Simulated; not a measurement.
**PbSe: single points about a listed cell**

Aim: see how energy, forces, stress and gap of PbSe answer to further strains and shifts, distortions that keep the symmetry, other functionals. Nothing is relaxed unless a step says so.

Method: DFT PBEsol, scalar-relativistic, plane waves, PAW.

**1. The starting structure**

The structure is orthorhombic, space group Fmm2 (No. 42). Conventional cell: a = 6.236 Å, b = 24.002 Å, c = 6.251 Å, α = 90.00°, β = 90.00°, γ = 90.00°. Pb (site symmetry m) has 5 Se at 2.83 to 3.21 Å as nearest neighbours. Se (site symmetry m) is surrounded by 5 Pb at 2.83 to 3.21 Å.

Structure file:

```
Pb Se
1.0
     0.00000   12.00080    3.12544
     3.11815    0.00000    3.12544
     3.11815   12.00080    0.00000
Pb Se
2 2
Direct
  0.19073 0.80527 0.19473
  0.80527 0.19073 0.80927
  0.67442 0.29558 0.70442
  0.29558 0.67442 0.32558
```

The structure comes from the Materials Project (structure only).

**2. A distortion of lower symmetry**

Against the listed cell: strain xx, yy, zz, yz, xz, xy = +7.2, +2.8, -0.5, -2.5, +2.9, -2.1 %; atoms moved by 0.03 Å root mean square, at most 0.04 Å.

Contents of input.yaml:

```yaml
crystal:
  lattice:
    - [-0.1672832047, 12.2640482212, 2.8122049942]
    - [3.4311410307, -0.1442395388, 3.1991503994]
    - [3.0852700701, 12.2749556232, -0.2087742571]
  atoms:
    - { symbol: Pb, position: [0.1950870624, 0.808352085, 0.1880335936] }
    - { symbol: Pb, position: [0.8055966621, 0.1920545039, 0.8118901415] }
    - { symbol: Se, position: [0.6700550648, 0.2942121467, 0.7088794291] }
    - { symbol: Se, position: [0.295265414, 0.6713822607, 0.3251926326] }
basis:
  ecutwfc: 420
kpoints:
  mp_grid: { grid: [6, 6, 6] }
hamiltonian:
  xc: pbesol
scf:
  occupations: { method: gaussian, width: 0.02 }
output:
  forces: true
  stress: true
  eigenvalues: true
```

What it wrote, cut to the lines that bear on the results:

```text
Warning: RAYON_NUM_THREADS=1 ignored (pool sized by the plan → 1); use --threads N
[...]
Pseudopotentials: kind: paw
Pseudopotential: Pb, paw, valence charge 14, recommended cutoff 420 eV (normal), Pb.paw
Pseudopotential: Se, paw, valence charge 16, recommended cutoff 420 eV (normal), Se.paw
Functional definition: PBEsol
[...]
Crystal: 4 atoms, lattice volume = 256.092 Å³
Basis set: ecut = 420 eV, 5001 PW (Γ), FFT grids on a1−a3, a2, a1, exchange–correlation on 60×64×180 points (8 copies of the dense FFT grid, shifted against one another)
Bands: 36, of which v1, the nominal top of the filled ones, is band 30 counted from 1 (29 counted from 0)
Symmetry: 1 space group operations
Space group: P1 (ITA 1), of the structure as read, at distance tolerance 6.4e-5 Å
k-points: 112 of 216 (time reversal used)
[...]
SCF iter   1: F=—  HF=-34359.508167 eV  |F-HF|=—  |Δ(HF+E_count)|=         —  Δρ=1.74e-3  dr2=2.44e-2  ethr=1.77e-3  ⟨swp⟩=8.5  Hψ=18353  notcnv=0
[...]
SCF iter   8: F=-34359.500826 eV  HF=-34359.500826 eV  |F-HF|=1.31e-8  |Δ(HF+E_count)|=   7.56e-8  Δρ=1.44e-6  dr2=1.26e-8  ethr=1.67e-10  ⟨swp⟩=3.6  Hψ=14763  notcnv=0
[...]
SCF converged after 8 iterations
Free energy (F): -34359.500826 eV
[...]
E sigma→0 (E₀):  -34359.500826 eV
Fermi energy:    1.619553 eV
[...]
--- Forces (eV/Å), atoms counted from 1 ---
  atom   1  Pb    -0.01572596     0.68827078    -0.03392275
  atom   2  Pb     0.08871406    -0.75579112     0.06681166
  atom   3  Se    -0.11077542     0.63251752    -0.14078426
  atom   4  Se     0.03778687    -0.56497966     0.10789615
[...]
--- Stress (GPa, compression-positive) ---
       -3.769999       0.318232      -0.512518
        0.318232      -2.436283       0.372405
       -0.512518       0.372405      -1.633506
  P = ⅓ Tr σ = -2.6133 GPa (-26.133 kbar)
--- Band table (eV; the first three rows and the last of 112) ---
[...]
```

It took 86 s on 1 thread of an Arm CPU, shared host; peak memory 0.9 GiB.

Sizes of the forces (eV/Å): Pb1 0.69, Pb2 0.76, Se3 0.66, Se4 0.58.

**3. A change within the space group**

Against the listed cell: strain xx, yy, zz, yz, xz, xy = +2.4, +2.7, +5.5, +0.0, +0.0, +0.0 %; atoms moved by 0.03 Å root mean square, at most 0.03 Å.

Contents of input.yaml:

```yaml
crystal:
  lattice:
    - [0.0, 12.3256606289, 3.2985602324]
    - [3.1920511787, 0.0, 3.2985602324]
    - [3.1920511787, 12.3256606289, 0.0]
  atoms:
    - { symbol: Pb, position: [0.1927677576, 0.8096866002, 0.1903133998] }
    - { symbol: Pb, position: [0.8096866002, 0.1927677576, 0.8072322424] }
    - { symbol: Se, position: [0.6717348611, 0.2918117812, 0.7081882188] }
    - { symbol: Se, position: [0.2918117812, 0.6717348611, 0.3282651389] }
basis:
  ecutwfc: 420
kpoints:
  mp_grid: { grid: [6, 6, 6] }
hamiltonian:
  xc: pbesol
scf:
  occupations: { method: gaussian, width: 0.02 }
output:
  forces: true
  stress: true
  eigenvalues: true
```

What it wrote, cut to the lines that bear on the results:

```text
Warning: RAYON_NUM_THREADS=1 ignored (pool sized by the plan → 1); use --threads N
[...]
[... 4 set-up lines as earlier in the session ...]
[...]
Crystal: 4 atoms, lattice volume = 259.558 Å³
Basis set: ecut = 420 eV, 5061 PW (Γ), FFT grids on a1−a3, a2, a3, exchange–correlation on 64×64×180 points (8 copies of the dense FFT grid, shifted against one another)
Bands: 36, of which v1, the nominal top of the filled ones, is band 30 counted from 1 (29 counted from 0)
Symmetry: 4 space group operations
Space group: Fmm2 (ITA 42), of the structure as read, at distance tolerance 6.4e-5 Å
k-points: 46 of 216 (time reversal used)
[...]
SCF iter   1: F=—  HF=-34359.562283 eV  |F-HF|=—  |Δ(HF+E_count)|=         —  Δρ=1.70e-3  dr2=2.45e-2  ethr=1.77e-3  ⟨swp⟩=8.8  Hψ=7574  notcnv=0  defer=1
[...]
SCF iter   7: F=-34359.554852 eV  HF=-34359.554852 eV  |F-HF|=3.36e-9  |Δ(HF+E_count)|=   4.17e-7  Δρ=1.58e-6  dr2=5.38e-9  ethr=1.67e-10  ⟨swp⟩=10.0  Hψ=7151  notcnv=0
[...]
SCF converged after 7 iterations
Free energy (F): -34359.554852 eV
[...]
E sigma→0 (E₀):  -34359.554852 eV
Fermi energy:    1.588521 eV
[...]
--- Forces (eV/Å), atoms counted from 1 ---
  atom   1  Pb     0.00000000     0.72758131     0.11600781
  atom   2  Pb     0.00000000    -0.72758131     0.11600781
  atom   3  Se     0.00000000     0.58769586    -0.11600829
  atom   4  Se     0.00000000    -0.58769586    -0.11600829
[...]
--- Stress (GPa, compression-positive) ---
       -2.778336       0.000000       0.000000
        0.000000      -2.368110       0.000000
        0.000000       0.000000      -3.481422
  P = ⅓ Tr σ = -2.8760 GPa (-28.760 kbar)
--- Band table (eV; the first three rows and the last of 46) ---
[...]
```

It took 30 s on 1 thread of an Arm CPU, shared host; peak memory 0.59 GiB.

**4. Another functional, on a distorted cell: PBE**

What differs from the listed cell: strain xx, yy, zz, yz, xz, xy = -1.0, -1.0, -1.0, +0.0, +0.0, +0.0 %.

Contents of input.yaml:

```yaml
crystal:
  lattice:
    - [0.0, 11.8776708023, 3.0933749651]
    - [3.0861587707, 0.0, 3.0933749651]
    - [3.0861587707, 11.8776708023, 0.0]
  atoms:
    - { symbol: Pb, position: [0.19073, 0.805267, 0.194733] }
    - { symbol: Pb, position: [0.805267, 0.19073, 0.80927] }
    - { symbol: Se, position: [0.674423, 0.295581, 0.704419] }
    - { symbol: Se, position: [0.295581, 0.674423, 0.325577] }
basis:
  ecutwfc: 420
kpoints:
  mp_grid: { grid: [6, 6, 6] }
hamiltonian:
  xc: pbe
scf:
  occupations: { method: gaussian, width: 0.02 }
output:
  forces: true
  stress: true
  eigenvalues: true
```

What it wrote, cut to the lines that bear on the results:

```text
Warning: RAYON_NUM_THREADS=1 ignored (pool sized by the plan → 1); use --threads N
[...]
[... 3 set-up lines as earlier in the session ...]
Functional definition: PBE
[...]
Crystal: 4 atoms, lattice volume = 226.784 Å³
Basis set: ecut = 420 eV, 4427 PW (Γ), FFT grids on a1−a3, a2, a3, exchange–correlation on 60×60×180 points (8 copies of the dense FFT grid, shifted against one another)
Bands: 36, of which v1, the nominal top of the filled ones, is band 30 counted from 1 (29 counted from 0)
[... 1 set-up line as earlier in the session ...]
Space group: Fmm2 (ITA 42), of the structure as read, at distance tolerance 6.1e-5 Å
k-points: 46 of 216 (time reversal used)
[...]
SCF iter   1: F=—  HF=-34752.942956 eV  |F-HF|=—  |Δ(HF+E_count)|=         —  Δρ=1.14e-3  dr2=1.56e-2  ethr=1.77e-3  ⟨swp⟩=8.7  Hψ=7801  notcnv=0
[...]
SCF iter   7: F=-34752.938334 eV  HF=-34752.938334 eV  |F-HF|=1.96e-10  |Δ(HF+E_count)|=   3.35e-7  Δρ=1.81e-6  dr2=6.40e-9  ethr=1.67e-10  ⟨swp⟩=10.3  Hψ=7699  notcnv=0
[...]
SCF converged after 7 iterations
Free energy (F): -34752.938334 eV
[...]
E sigma→0 (E₀):  -34752.938334 eV
Fermi energy:    2.759499 eV
[...]
--- Forces (eV/Å), atoms counted from 1 ---
  atom   1  Pb    -0.00000000    -0.18034596    -0.04080676
  atom   2  Pb    -0.00000000     0.18034596    -0.04080676
  atom   3  Se     0.00000000    -0.13232116     0.04080732
  atom   4  Se     0.00000000     0.13232116     0.04080732
[...]
--- Stress (GPa, compression-positive) ---
        0.757717       0.000000       0.000000
        0.000000       0.615535       0.000000
        0.000000       0.000000       0.738259
  P = ⅓ Tr σ = 0.7038 GPa (7.038 kbar)
--- Band table (eV; the first three rows and the last of 46) ---
[...]
```

Wall time 26 s (1 thread of an Arm CPU, shared host); peak memory 0.55 GiB.

**5. A change within a subgroup**

Against the listed cell: strain xx, yy, zz, yz, xz, xy = +4.3, -2.4, -1.1, +0.0, +3.7, +0.0 %; atoms moved by 0.25 Å root mean square, at most 0.32 Å.

Contents of input.yaml:

```yaml
crystal:
  lattice:
    - [0.1164852233, 11.7165000717, 3.0905308129]
    - [3.3673759114, 0.0, 3.2067443006]
    - [3.2508906881, 11.7165000717, 0.1162134878]
  atoms:
    - { symbol: Pb, position: [0.1667090046, 0.7960075991, 0.2111833039] }
    - { symbol: Pb, position: [0.7888166961, 0.1738999076, 0.8332909954] }
    - { symbol: Se, position: [0.7074394404, 0.2958449558, 0.6969641412] }
    - { symbol: Se, position: [0.3030358588, 0.7002485375, 0.2925605596] }
basis:
  ecutwfc: 420
kpoints:
  mp_grid: { grid: [6, 6, 6] }
hamiltonian:
  xc: pbesol
scf:
  occupations: { method: gaussian, width: 0.02 }
output:
  forces: true
  stress: true
  eigenvalues: true
  populations: true
```

What it wrote, cut to the lines that bear on the results:

```text
Warning: RAYON_NUM_THREADS=1 ignored (pool sized by the plan → 1); use --threads N
[...]
[... 4 set-up lines as earlier in the session ...]
[...]
Crystal: 4 atoms, lattice volume = 235.114 Å³
Basis set: ecut = 420 eV, 4599 PW (Γ), FFT grids on a1−a3, a2, a1, exchange–correlation on 60×64×162 points (8 copies of the dense FFT grid, shifted against one another)
Bands: 36, of which v1, the nominal top of the filled ones, is band 30 counted from 1 (29 counted from 0)
Symmetry: 2 space group operations
Space group: Cm (ITA 8), of the structure as read, at distance tolerance 6.2e-5 Å
k-points: 68 of 216 (time reversal used)
[...]
SCF iter   7: F=-34359.453399 eV  HF=-34359.453399 eV  |F-HF|=9.24e-9  |Δ(HF+E_count)|=   3.84e-7  Δρ=1.84e-6  dr2=6.45e-9  ethr=1.67e-10  ⟨swp⟩=10.7  Hψ=10955  notcnv=0
[...]
SCF converged after 7 iterations
Free energy (F): -34359.453399 eV
[...]
E sigma→0 (E₀):  -34359.453399 eV
Fermi energy:    2.234435 eV
[...]
--- Forces (eV/Å), atoms counted from 1 ---
  atom   1  Pb     0.01830477    -1.26046196    -0.02150558
  atom   2  Pb     0.01830477     1.26046196    -0.02150558
  atom   3  Se    -0.01830446    -1.69195840     0.02150551
  atom   4  Se    -0.01830446     1.69195840     0.02150551
[...]
--- Stress (GPa, compression-positive) ---
       -2.475597       0.000000      -0.561011
        0.000000       5.040129       0.000000
       -0.561011       0.000000      -0.605447
  P = ⅓ Tr σ = 0.6530 GPa (6.530 kbar)
--- Band table (eV; the first three rows and the last of 68) ---
[...]
--- Löwdin populations: 4 sites ---
  site symbol       q [e]
     0     Pb     13.5561
     1     Pb     13.5561
     2     Se     16.3709
     3     Se     16.3709
  spilling = 0.002434 (of n_electrons = 60.000000)
```

It took 56 s on 1 thread of an Arm CPU, shared host; peak memory 0.65 GiB.

By site:

```csv
atom,Löwdin electrons
Pb1,13.56
Pb2,13.56
Se3,16.37
Se4,16.37
```

Sizes of the forces (eV/Å): Pb1 1.26, Pb2 1.26, Se3 1.69, Se4 1.69.

**6. All points side by side**

```
step                                          case  energy (meV/atom)  pressure (GPa)  largest force (eV/Å)  gap on the mesh (eV)
   2                a distortion of lower symmetry               +0.0            -2.6                  0.76                  1.10
   3               a change within the space group              -13.5            -2.9                  0.74                  1.57
   4  another functional, on a distorted cell: PBE                n/a             0.7                  0.18                  1.69
   5                    a change within a subgroup              +11.9             0.7                  1.69                  1.41
```

Energies are counted from step 2, with the smearing taken to zero. Other atoms or functionals have another zero of energy (n/a). 

In words: Among the distorted cells of the listed formula and level the largest force, 1.69 eV/Å, comes in step 5, shared by 2 atoms. Among the distorted cells of the listed formula and level the gap runs from 1.10 eV to 1.57 eV. Spin-orbit coupling is left out, which matters for the bands of Pb.

These are semilocal Kohn-Sham gaps, which aren't the measured quantity. Such gaps usually fall short of the measured ones; spin-orbit coupling, left out here, narrows gaps with Pb, so the two errors partly cancel.
